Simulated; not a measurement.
# YSi2Ir2: relaxing cell and atoms

Aim: for YSi2Ir2, one run (relaxing cell and atoms).

The COD entry's cell or inner coordinates are ideal or old and differ from later refinements, so a difference from it is no clean test against experiment.

Method: DFT PBE, scalar-relativistic, plane waves, PAW.

**What was measured.**

“Superconductivity in the YIr2Si2 and LaIr2Si2 Polymorphs”, 2012, arxiv:1205.6667 reports, for a powder of YSi2Ir2 at 300 K: lattice constant a 4.0483 ± 0.0002 Å.

The runs below are set against these values where they give the same quantity.

## 1. The structure to begin with

The structure is tetragonal, space group I4/mmm (No. 139). Conventional cell: a = 4.050 Å, b = 4.050 Å, c = 9.905 Å, α = 90.00°, β = 90.00°, γ = 90.00°. Around Y (site symmetry 4/mmm) lie 8 Si at 3.12 Å and 8 Ir at 3.20 Å. Around Si (site symmetry 4mm) lie 4 Ir at 2.37 Å and 1 Si at 2.48 Å and 4 Y at 3.12 Å. Ir (site symmetry -4m2) is surrounded by 4 Si at 2.37 Å.

As a file:

```
CELL_PARAMETERS angstrom
-2.02500 2.02500 4.95250
2.02500 -2.02500 4.95250
2.02500 2.02500 -4.95250
ATOMIC_POSITIONS crystal
Y 0.00000 0.00000 0.00000
Si 0.37500 0.37500 0.00000
Si 0.62500 0.62500 0.00000
Ir 0.75000 0.25000 0.50000
Ir 0.25000 0.75000 0.50000
```

The structure rests on an entry of the Crystallography Open Database; cell or positions may have been set otherwise for this series.

## 2. Relaxing cell and atoms: YSi2Ir2, no spin

File input.yaml:

```yaml
crystal:
  lattice:
    - [-2.025, 2.025, 4.9525]
    - [2.025, -2.025, 4.9525]
    - [2.025, 2.025, -4.9525]
  atoms:
    - { symbol: "Y", position: [0.0, 0.0, 0.0] }
    - { symbol: Si, position: [0.375, 0.375, 0.0] }
    - { symbol: Si, position: [0.625, 0.625, 0.0] }
    - { symbol: Ir, position: [0.75, 0.25, 0.5] }
    - { symbol: Ir, position: [0.25, 0.75, 0.5] }
scf:
  occupations: { method: gaussian, width: 0.05 }
output:
  forces: true
  stress: true
  eigenvalues: true
  dos: { method: tetrahedron, nscf_kmesh: { grid: [24, 24, 24] }, de: 0.02 }
  write_density: true
  write_potential: true
  elf: true
  volumetric_format: npy
kpoints:
  mp_grid: { grid: [16, 16, 16] }
hamiltonian:
  xc: pbe
relax:
  f_tol: 0.005
  max_steps: 60
  cell: { stress_tol: 0.03 }
```

The run is started by

```bash
$ dft run input.yaml --threads 4 --pin off --max-ram 8192MiB --backend cpu --events-out ev --progress --plain --runs-dir out
```

Output:

```text
Warning: RAYON_NUM_THREADS=4 ignored (pool sized by the plan → 4); use --threads N
Engine: dft, aarch64-unknown-linux-gnu
Pseudopotentials: kind: paw
Pseudopotential: Y, paw, valence charge 11, recommended cutoff 420 eV (normal), Y.paw
Pseudopotential: Si, paw, valence charge 4, recommended cutoff 420 eV (normal), Si.paw
Pseudopotential: Ir, paw, valence charge 17, recommended cutoff 420 eV (normal), Ir.paw
Functional definition: PBE
  parameter kappa = 0.804
  parameter beta = 0.06672455060314922
  exchange = pbe_x(kappa = kappa, mu = beta*pi^2/3)
  correlation = pbe_c(beta = beta)
Crystal: 5 atoms, lattice volume = 81.233 Å³
Basis set: ecut = 420 eV, 1621 PW (Γ), exchange–correlation on 80×80×80 points (8 copies of the dense FFT grid, shifted against one another)
Bands: 32, of which v1, the nominal top of the filled ones, is band 27 counted from 1 (26 counted from 0)
Symmetry: 16 space group operations
Space group: I4/mmm (ITA 139), of the structure as read, at distance tolerance 4.3e-5 Å
k-points: 349 of 4096
Non-local potential: Y, projectors of the file, l = 0: 3, l = 1: 2, l = 2: 2, l = 3: 1
Non-local potential: Si, projectors of the file, l = 0: 2, l = 1: 2, l = 2: 2
Non-local potential: Ir, projectors of the file, l = 0: 3, l = 1: 2, l = 2: 2, l = 3: 1
PAW form: soft (Blöchl's): semilocal exchange-correlation on the pseudo side does not see the compensation charge
PAW one-centre angular grid: Y, 590 points (default); XC on 64 Gauss nodes
PAW one-centre angular grid: Si, 110 points (default); XC on 64 Gauss nodes
PAW one-centre angular grid: Ir, 590 points (default); XC on 64 Gauss nodes
Initial density: superposition of atomic densities (neutral atoms: chi_scale 0, normalization atom), corrected by the library's trained network
Initial wavefunctions: pseudopotential atomic-orbital guess
Functional: x = pbe(κ = 0.804, μ = 0.2195149727645171), c = pbe(β = 0.06672455060314922)
SCF iter   1: F=—  HF=-28996.255595 eV  |F-HF|=—  |Δ(HF+E_count)|=         —  Δρ=2.60e-3  dr2=3.88e-3  ethr=1.77e-3  ⟨swp⟩=5.8  Hψ=45337  notcnv=0
preconditioner: auto → Kerker (q_TF=auto, 2.541 Å⁻¹)  [metal: Δε(μ)=0.008 eV  Ē_g=10.057 eV  σ=0.050 eV  W_gap=0.09  n_scr=32 (ndim 8)  ℏωp=24.4 eV  f_vac=0.000  D(μ)=1.97/eV (n_scr^D=10)]
SCF iter   2: F=—  HF=-28996.256285 eV  |F-HF|=—  |Δ(HF+E_count)|=   6.90e-4  Δρ=1.44e-3  dr2=1.45e-3  ethr=7.31e-6  ⟨swp⟩=2.0  Hψ=19121  notcnv=0
SCF iter   3: F=—  HF=-28996.256180 eV  |F-HF|=—  |Δ(HF+E_count)|=   1.05e-4  Δρ=3.20e-4  dr2=1.91e-4  ethr=2.74e-6  ⟨swp⟩=2.4  Hψ=15832  notcnv=0
SCF iter   4: F=—  HF=-28996.256124 eV  |F-HF|=—  |Δ(HF+E_count)|=   5.64e-5  Δρ=1.09e-4  dr2=1.67e-5  ethr=3.60e-7  ⟨swp⟩=2.0  Hψ=15382  notcnv=0
SCF iter   5: F=—  HF=-28996.256124 eV  |F-HF|=—  |Δ(HF+E_count)|=   1.76e-7  Δρ=2.02e-5  dr2=4.82e-7  ethr=3.15e-8  ⟨swp⟩=2.0  Hψ=15450  notcnv=0
SCF iter   6: F=-28996.256124 eV  HF=-28996.256124 eV  |F-HF|=8.85e-9  |Δ(HF+E_count)|=   6.10e-9  Δρ=4.83e-6  dr2=1.90e-8  ethr=1.89e-10  ⟨swp⟩=11.4  Hψ=71576  notcnv=0
SCF 1 converged in 6 iterations: F = -28996.256124 eV  dr2 = 1.90e-8
relax step   1: F+E_penalty+E_count = -28996.25612380 eV  Δ(F+E_penalty+E_count) = +0.000e0 eV  max|allowed force component| = 1.045e0 eV/Å  Δτ_max = 0.0000 Å  P = +5.874 GPa  Ω = 81.233 Å³  (6 SCF iters, dr2 threshold 1.00e-7 eV, accepted)
Crystal: 5 atoms, lattice volume = 83.914 Å³
Basis set: ecut = 420 eV, 1653 PW (Γ), exchange–correlation on 80×80×80 points (8 copies of the dense FFT grid, shifted against one another)
Initial density: handed on by an earlier stage of this run
Initial wavefunctions: those handed on with the density
iter 1 solved again at ethr=4.07e-5 eV; its pass at ethr=3.10e-3 eV (dr2=2.16e-2 eV) is discarded
SCF iter   1: F=—  HF=-28996.320719 eV  |F-HF|=—  |Δ(HF+E_count)|=         —  Δρ=3.99e-3  dr2=2.19e-2  ethr=4.07e-5  ⟨swp⟩=1.0  Hψ=59897  notcnv=0
preconditioner: auto → Kerker (q_TF=auto, 2.527 Å⁻¹)  [metal: Δε(μ)=0.004 eV  Ē_g=9.849 eV  σ=0.050 eV  W_gap=0.05  n_scr=32 (ndim 8)  ℏωp=24.0 eV  f_vac=0.000  D(μ)=2.08/eV (n_scr^D=10)]
SCF iter   2: F=—  HF=-28996.317338 eV  |F-HF|=—  |Δ(HF+E_count)|=   3.38e-3  Δρ=1.94e-3  dr2=5.45e-3  ethr=4.07e-5  ⟨swp⟩=1.0  Hψ=11168  notcnv=0
SCF iter   3: F=—  HF=-28996.316303 eV  |F-HF|=—  |Δ(HF+E_count)|=   1.03e-3  Δρ=3.69e-4  dr2=2.76e-4  ethr=1.03e-5  ⟨swp⟩=2.0  Hψ=14734  notcnv=0
SCF iter   4: F=—  HF=-28996.316236 eV  |F-HF|=—  |Δ(HF+E_count)|=   6.70e-5  Δρ=8.65e-5  dr2=1.59e-5  ethr=5.21e-7  ⟨swp⟩=2.0  Hψ=15362  notcnv=0
iter 5 did not close the SCF: its close was put off for the readings that it lacked (scf_convergence_deferred on its scf_iter line)
SCF iter   5: F=-28996.316233 eV  HF=-28996.316233 eV  |F-HF|=1.83e-7  |Δ(HF+E_count)|=   3.25e-6  Δρ=1.93e-5  dr2=4.27e-7  ethr=3.01e-8  ⟨swp⟩=2.0  Hψ=15668  notcnv=0
SCF iter   6: F=-28996.316233 eV  HF=-28996.316233 eV  |F-HF|=5.38e-9  |Δ(HF+E_count)|=   5.64e-8  Δρ=4.42e-6  dr2=2.06e-8  ethr=8.06e-10  ⟨swp⟩=7.0  Hψ=74890  notcnv=0
SCF 2 converged in 6 iterations: F = -28996.316233 eV  dr2 = 2.06e-8
relax step   2: F+E_penalty+E_count = -28996.31623308 eV  Δ(F+E_penalty+E_count) = -6.011e-2 eV  max|allowed force component| = 2.975e-2 eV/Å  Δτ_max = 0.0292 Å  P = -1.575 GPa  Ω = 83.914 Å³  energy of the carried Pulay correction = -7.306e-4 eV  (6 SCF iters, dr2 threshold 5.00e-7 eV, accepted)
Crystal: 5 atoms, lattice volume = 83.093 Å³
iter 1 solved again at ethr=1.09e-5 eV; its pass at ethr=3.10e-3 eV (dr2=5.77e-3 eV) is discarded
SCF iter   1: F=—  HF=-28996.325043 eV  |F-HF|=—  |Δ(HF+E_count)|=         —  Δρ=1.62e-3  dr2=5.10e-3  ethr=1.09e-5  ⟨swp⟩=2.0  Hψ=57187  notcnv=0
preconditioner: auto → Kerker (q_TF=auto, 2.531 Å⁻¹)  [metal: Δε(μ)=0.006 eV  Ē_g=9.869 eV  σ=0.050 eV  W_gap=0.07  n_scr=32 (ndim 8)  ℏωp=24.1 eV  f_vac=0.000  D(μ)=2.22/eV (n_scr^D=14)]
SCF iter   2: F=—  HF=-28996.324345 eV  |F-HF|=—  |Δ(HF+E_count)|=   6.98e-4  Δρ=8.35e-4  dr2=1.53e-3  ethr=9.62e-6  ⟨swp⟩=1.0  Hψ=11168  notcnv=0
SCF iter   3: F=—  HF=-28996.324025 eV  |F-HF|=—  |Δ(HF+E_count)|=   3.21e-4  Δρ=1.52e-4  dr2=6.82e-5  ethr=2.88e-6  ⟨swp⟩=2.1  Hψ=14398  notcnv=0
SCF iter   4: F=—  HF=-28996.324006 eV  |F-HF|=—  |Δ(HF+E_count)|=   1.89e-5  Δρ=3.25e-5  dr2=1.82e-6  ethr=1.29e-7  ⟨swp⟩=2.0  Hψ=15784  notcnv=0
iter 5 did not close the SCF: its close was put off for the readings that it lacked (scf_convergence_deferred on its scf_iter line)
SCF iter   5: F=-28996.324005 eV  HF=-28996.324005 eV  |F-HF|=4.07e-8  |Δ(HF+E_count)|=   4.22e-7  Δρ=6.79e-6  dr2=7.50e-8  ethr=3.43e-9  ⟨swp⟩=2.0  Hψ=15866  notcnv=0
SCF iter   6: F=-28996.324005 eV  HF=-28996.324005 eV  |F-HF|=2.66e-10  |Δ(HF+E_count)|=   1.64e-8  Δρ=1.42e-6  dr2=2.05e-9  ethr=1.42e-10  ⟨swp⟩=5.7  Hψ=64395  notcnv=0
SCF 3 converged in 6 iterations: F = -28996.324005 eV  dr2 = 2.05e-9
relax step   3: F+E_penalty+E_count = -28996.32400529 eV  Δ(F+E_penalty+E_count) = -7.772e-3 eV  max|allowed force component| = 1.638e-2 eV/Å  Δτ_max = 0.0060 Å  P = -0.106 GPa  Ω = 83.093 Å³  energy of the carried Pulay correction = -5.094e-4 eV  (6 SCF iters, dr2 threshold 5.00e-7 eV, accepted)
[... 13 lines left out ...]
relax step   4: F+E_penalty+E_count = -28996.32412977 eV  Δ(F+E_penalty+E_count) = -1.245e-4 eV  max|allowed force component| = 9.438e-3 eV/Å  Δτ_max = 0.0001 Å  P = +0.062 GPa  Ω = 83.029 Å³  energy of the carried Pulay correction = -4.922e-4 eV  (6 SCF iters, dr2 threshold 1.34e-7 eV, accepted)
[... 12 lines left out ...]
relax step   5: F+E_penalty+E_count = -28996.32411736 eV  Δ(F+E_penalty+E_count) = +1.240e-5 eV  max|allowed force component| = 2.468e-2 eV/Å  Δτ_max = 0.0016 Å  P = +0.034 GPa  Ω = 83.064 Å³  energy of the carried Pulay correction = -5.015e-4 eV  (6 SCF iters, dr2 threshold 2.62e-8 eV, rejected (line search))
[... 11 lines left out ...]
relax step   6: F+E_penalty+E_count = -28996.32414423 eV  Δ(F+E_penalty+E_count) = -1.447e-5 eV  max|allowed force component| = 3.315e-3 eV/Å  Δτ_max = 0.0004 Å  P = +0.022 GPa  Ω = 83.051 Å³  energy of the carried Pulay correction = -4.980e-4 eV  (7 SCF iters, accepted)
[... 12 lines left out ...]
relax step   7: F+E_penalty+E_count = -28996.32414400 eV  Δ(F+E_penalty+E_count) = +2.304e-7 eV  max|allowed force component| = 1.439e-6 eV/Å  Δτ_max = 0.0002 Å  P = +0.000 GPa  Ω = 83.063 Å³  energy of the carried Pulay correction = -5.012e-4 eV  (6 SCF iters, accepted)
Initial wavefunctions: pseudopotential atomic-orbital guess (no wavefunctions were taken with the density)
iter 1 solved again at ethr=1.14e-7 eV; its pass at ethr=3.10e-3 eV (dr2=6.04e-5 eV) is discarded
SCF iter   1: F=—  HF=-28996.324586 eV  |F-HF|=—  |Δ(HF+E_count)|=         —  Δρ=1.13e-4  dr2=4.31e-7  ethr=1.14e-7  ⟨swp⟩=3.0  Hψ=73923  notcnv=0
SCF iter   2: F=—  HF=-28996.324605 eV  |F-HF|=—  |Δ(HF+E_count)|=   1.96e-5  Δρ=5.75e-5  dr2=1.09e-7  ethr=8.13e-10  ⟨swp⟩=2.9  Hψ=21119  notcnv=0
SCF iter   3: F=—  HF=-28996.324614 eV  |F-HF|=—  |Δ(HF+E_count)|=   8.53e-6  Δρ=1.27e-6  dr2=1.87e-10  ethr=2.06e-10  ⟨swp⟩=3.0  Hψ=20416  notcnv=0
SCF iter   4: F=—  HF=-28996.324614 eV  |F-HF|=—  |Δ(HF+E_count)|=   2.39e-9  Δρ=1.98e-7  dr2=2.10e-11  ethr=1.00e-12  ⟨swp⟩=1.0  Hψ=11168  notcnv=0
iter 5 did not close the SCF: its close was put off for the readings that it lacked (scf_convergence_deferred on its scf_iter line)
SCF iter   5: F=-28996.324614 eV  HF=-28996.324614 eV  |F-HF|=0.00e0  |Δ(HF+E_count)|=    0.00e0  Δρ=3.19e-8  dr2=1.24e-12  ethr=1.00e-12  ⟨swp⟩=1.0  Hψ=11168  notcnv=0
iter 6 did not close the SCF: its close was put off for the readings that it lacked (scf_convergence_deferred on its scf_iter line)
SCF iter   6: F=-28996.324614 eV  HF=-28996.324614 eV  |F-HF|=1.82e-11  |Δ(HF+E_count)|=  1.09e-11  Δρ=8.04e-9  dr2=1.52e-13  ethr=1.00e-12  ⟨swp⟩=1.0  Hψ=11168  notcnv=0
iter 7 did not close the SCF: its close was put off for the readings that it lacked (scf_convergence_deferred on its scf_iter line)
SCF iter   7: F=-28996.324614 eV  HF=-28996.324614 eV  |F-HF|=3.64e-12  |Δ(HF+E_count)|=  1.46e-11  Δρ=1.90e-9  dr2=3.48e-15  ethr=1.00e-12  ⟨swp⟩=1.0  Hψ=11168  notcnv=0
iter 8 did not close the SCF: its close was put off for the readings that it lacked (scf_convergence_deferred on its scf_iter line)
SCF iter   8: F=-28996.324614 eV  HF=-28996.324614 eV  |F-HF|=1.09e-11  |Δ(HF+E_count)|=  1.09e-11  Δρ=5.17e-10  dr2=2.49e-16  ethr=1.00e-12  ⟨swp⟩=1.0  Hψ=11168  notcnv=0
SCF iter   9: F=-28996.324614 eV  HF=-28996.324614 eV  |F-HF|=3.64e-12  |Δ(HF+E_count)|=  1.46e-11  Δρ=1.06e-10  dr2=1.15e-17  ethr=1.00e-12  ⟨swp⟩=1.5  Hψ=24330  notcnv=0
SCF 8 converged in 9 iterations: F = -28996.324614 eV  dr2 = 1.15e-17
relax step   8: F+E_penalty+E_count = -28996.32461402 eV  Δ(F+E_penalty+E_count) = -4.700e-4 eV  max|allowed force component| = 1.014e-4 eV/Å  Δτ_max = 0.0000 Å  P = -0.004 GPa  Ω = 83.063 Å³  stress off target by 6.23e-3 GPa  SCF on the basis re-selected at this cell (its energy is not comparable with the rows above)  (9 SCF iters)
basis re-selected at this cell: Δ(F+E_penalty+E_count) = -4.700e-4 eV, ΔP = -0.004 GPa vs the last step (what re-selecting the basis moved, of the pressure what is left beyond the Pulay correction that the steps carried, after the strain that the cell walked since its last selection, with what the two solves' SCF thresholds leave and, on support functions, any second-order correction that the steps lacked; it is no measure of the basis error at this ecutwfc). This SCF's stress stands 6.23e-3 GPa from its target on what of the cell is left free (relax.cell.stress_tol is 3.00e-2 GPa) and its largest allowed force component is 1.01e-4 eV/Å (relax.f_tol is 5.00e-3 eV/Å): within both
NSCF: frozen V_eff on 1063 k-points
SCF converged after 9 iterations
Free energy (F): -28996.324614 eV
Harris-Foulkes:  -28996.324614 eV  (|F-HF|=3.64e-12)
Internal energy: -28996.321871 eV  (E = F + TS)
E sigma→0 (E₀):  -28996.323242 eV
Entropy (-TS):   -0.002743 eV (-0.549 meV/atom)
Fermi energy:    16.153617 eV
--- Per-component energies (eV) ---
  E_band       = -452.675831
  E_kinetic    = 1641.551814
  E_local      = -4392.307230  (includes V_loc(G=0)·N_el)
  E_nonlocal   = 244.102205
  E_hartree    = 1738.208484
  E_xc         = -825.024990
  E_vxc        = -900.008343  (∫ρ·V_xc dr)
  E_paw        = -22297.944352  (= ΣΔE_a)
  E_vpaw       = -522.431398  (= ΣTr[D̂ρ^β])
  E_aug_tail   = 0.000152  (compensation charges beyond the density's cutoff)
  E_ewald      = -5104.907955
  E_smearing   = -0.002743  (= −TS)
  E_closure    = 0.000000  (closes the sum)
  Σ components = -28996.324614   (vs F -28996.324614, Δ=0.00e0)
--- Forces (eV/Å), atoms counted from 1 ---
  atom   1  Y      0.00000000     0.00000000     0.00000000
  atom   2  Si    -0.00000000     0.00000000    -0.00010143
  atom   3  Si     0.00000000    -0.00000000     0.00010143
  atom   4  Ir     0.00000000     0.00000000     0.00000000
  atom   5  Ir     0.00000000     0.00000000     0.00000000
  max |Σ_I F_I| component: 1.39e-17 eV/Å
--- Stress (GPa, compression-positive) ---
       -0.002179       0.000000      -0.000000
        0.000000      -0.002179       0.000000
        0.000000       0.000000      -0.006230
  P = ⅓ Tr σ = -0.0035 GPa (-0.035 kbar)
--- Band table (eV; the first three rows and the last of 349) ---
  k-point 0: bands = ["-76.2124", "-76.1933", "-33.2907", "-33.2907", "-33.0834", "-33.0834", "-33.0270", "-32.9807", "-26.4364", "-6.4534", "-6.4446", "-6.4446", "4.4032", "7.6301", "9.0843", "10.7322", "10.8735", "10.8735", "12.6605", "13.3989", "13.3989", "13.7665", "14.0366", "15.0420", "15.0420", "15.0598", "15.5364", "16.8061", "18.4168", "18.4168", "18.7434", "19.6953"]
  k-point 1: bands = ["-76.2121", "-76.1937", "-33.2917", "-33.2822", "-33.0924", "-33.0826", "-33.0261", "-32.9816", "-26.4361", "-6.4527", "-6.4493", "-6.4479", "4.4819", "7.6627", "9.1544", "10.6555", "10.9244", "10.9267", "12.4739", "13.1838", "13.5982", "13.7683", "14.0375", "14.8756", "14.9539", "15.0107", "15.5009", "16.8918", "17.6657", "18.5781", "19.1793", "19.8868"]
  k-point 2: bands = ["-76.2110", "-76.1947", "-33.2946", "-33.2578", "-33.1181", "-33.0804", "-33.0235", "-32.9840", "-26.4350", "-6.4620", "-6.4571", "-6.4509", "4.7089", "7.7541", "9.3315", "10.4726", "11.0804", "11.0815", "12.1744", "12.6021", "13.7658", "13.9147", "14.0021", "14.5178", "14.6834", "14.9352", "15.4128", "16.9380", "17.0590", "19.0047", "19.3677", "20.1835"]
  k-point 348: bands = ["-76.2124", "-76.1933", "-33.2907", "-33.2907", "-33.0833", "-33.0833", "-33.0276", "-32.9806", "-26.4349", "-6.4765", "-6.4420", "-6.4420", "5.5404", "5.9735", "9.4572", "10.7725", "10.8355", "10.8355", "11.8796", "12.5864", "12.9697", "12.9697", "15.1278", "15.6081", "15.6081", "15.8321", "16.8059", "17.8856", "18.3233", "19.6216", "19.7004", "19.7004"]
--- Relaxed structure (7 steps of the walk, 6 accepted, 1 SCFs on fresh bases) ---
  F+E_penalty+E_count = -28996.32461402 eV   max|allowed force component| = 1.014e-4 eV/Å   (the final SCF, on the basis selected at the relaxed cell)
  cell:  # Å, volume = 83.0626 Å³
    - [-2.0394777292373263, 2.0394777292373263, 4.992382159922831]
    - [2.0394777292373263, -2.0394777292373263, 4.992382159922831]
    - [2.0394777292373263, 2.0394777292373263, -4.992382159922831]
  atoms:
    - { symbol: Y, position: [5.28144925011869e-20, 5.281449250118705e-20, 3.404556714962313e-34] }
    - { symbol: Si, position: [0.37850144393332547, 0.37850144393332547, -3.685952269496195e-33] }
    - { symbol: Si, position: [0.6214985560666745, 0.6214985560666745, -4.6641363052557585e-33] }
    - { symbol: Ir, position: [0.7499999999999999, 0.25000000000000006, 0.49999999999999994] }
    - { symbol: Ir, position: [0.25000000000000006, 0.7499999999999999, 0.49999999999999994] }
```

It took 2.5 min on 4 threads of Arm Neoverse V1, shared host; peak memory 1.8 GiB.

Step by step:

```csv
step,energy from step 1 (eV/cell),largest force component (eV/Å),pressure (GPa),volume (Å³)
1,0.0000,1.0453,5.87,81.23
2,-0.0601,0.0298,-1.57,83.91
3,-0.0679,0.0164,-0.11,83.09
4,-0.0680,0.0094,0.06,83.03
5,-0.0680,0.0247,0.03,83.06
6,-0.0680,0.0033,0.02,83.05
7,-0.0680,0.0000,0.00,83.06
8,-0.0685,0.0001,0.00,83.06
```

Step 1 is the start. Step 8 repeats the geometry before it on a plane-wave basis chosen anew for that cell, so its energy need not be comparable with the rows above. Step 5 was tried and not accepted.

Lengths and angles in the start's conventional setting:

|  | before | after | change |
| --- | --- | --- | --- |
| a (Å) | 4.050 | 4.079 | +0.7 % |
| b (Å) | 4.050 | 4.079 | +0.7 % |
| c (Å) | 9.905 | 9.985 | +0.8 % |
| volume (Å³/atom) | 16.25 | 16.61 | +2.3 % |
| shortest distance (Å) | 2.374 | 2.410 | +1.5 % |
| space group (0.01 Å) | I4/mmm | I4/mmm | same |

The run keeps the 16 symmetry operations of the start, so it could not have lowered the symmetry.

States per cell in windows of 1 eV, from dos.tsv and pdos.tsv (zero at the Fermi level):

```csv
from,to,total
-8,-7,0.09
-7,-6,2.22
-6,-5,3.05
-5,-4,5.51
-4,-3,4.39
-3,-2,4.80
-2,-1,3.30
-1,0,1.70
0,1,1.97
1,2,2.51
2,3,2.26
```

The solved bands begin to run out at 3.5 eV, so nothing above is shown.

Below -8 eV lie 28 or so more states.

The maps below are laid out on this run's own conventional cell (a, b, c = 4.079, 4.079, 9.985 Å).

Density in a lattice plane of the grid's cell (edges 4.08 and 9.98 Å, at 0.000 of the third edge), which holds Y and Si and Ir.

Values in e/Å³, 12 rows by 6 columns:
```
1.19 0.41 0.15 0.16 0.15 0.41
0.10 0.17 0.65 1.92 0.65 0.17
0.22 0.34 3.75 9.01 3.75 0.34
0.21 0.49 0.78 1.92 0.78 0.49
0.21 0.35 0.21 0.16 0.21 0.35
0.48 0.29 0.12 0.08 0.12 0.29
0.21 0.35 0.21 0.16 0.21 0.35
0.21 0.49 0.78 1.92 0.78 0.49
0.22 0.34 3.75 9.01 3.75 0.34
0.10 0.17 0.65 1.92 0.65 0.17
1.19 0.41 0.15 0.16 0.15 0.41
3.09 2.14 0.13 0.08 0.13 2.14
```
Columns run along the first of these edges and rows up along the second, over one cell in 6 and 12 even steps from the bottom left corner. Atoms in the plane (fractional): Y at (0.00, 0.00), Si at (0.00, 0.38), Si at (0.00, 0.62), Ir at (0.50, 0.75), Ir at (0.50, 0.25).

ELF in the same plane.

Ten even steps from ' ' (0.06) to '@' (0.88):
```
@@@@**  ..::..  **@@
==::  ::------::  ::
    ::----------::  
....::==######==::..
::----++##--##++----
--++++==######==++++
::--##++------++##--
--::****==--==****::
%%##**==--::--==**##
@@@@**--......--**@@
%%##**==--::--==**##
--::****==--==****::
::--##++------++##--
--++++==######==++++
::----++##--##++----
....::==######==::..
    ::----------::  
==::  ::------::  ::
@@@@**  ..::..  **@@
--%%%%    ..    %%%%
```
Columns run along the first of these edges and rows up along the second, over one cell in 10 and 20 even steps from the bottom left corner. Atoms in the plane (fractional): Y at (0.00, 0.00), Si at (0.00, 0.38), Si at (0.00, 0.62), Ir at (0.50, 0.75), Ir at (0.50, 0.25).

Both are smooth fields of the valence electrons: close to the nuclei they are not physical.

Outside the cores ELF peaks at 0.88 on the Si–Si line, 1.2 Å from Si; 0.69 on the Si–Ir line, 0.8 Å from Si.

## 3. Results

| step | volume (Å³/atom) | pressure (GPa) | energy (eV) | gap on the mesh (eV) | time |
| --- | --- | --- | --- | --- | --- |
| 2 | 16.61 | 0.0 | -28996.323 | 0.00 | 2.5 min |

| quantity | value |
| --- | --- |
| relaxed cell, step 2 (conventional) | a = 4.079 Å, b = 4.079 Å, c = 9.985 Å, α = 90.00°, β = 90.00°, γ = 90.00° |

**Reading.** A measured lattice constant a of YSi2Ir2 is 4.0483 Å (300 K; powder; “Superconductivity in the YIr2Si2 and LaIr2Si2 Polymorphs”, 2012, arxiv:1205.6667); the calculated 4.079 Å misses it by +0.8 %. That is the cell relaxed with PBE, without thermal expansion or zero-point motion. Spin-orbit coupling is left out, which matters for the bands of Ir.
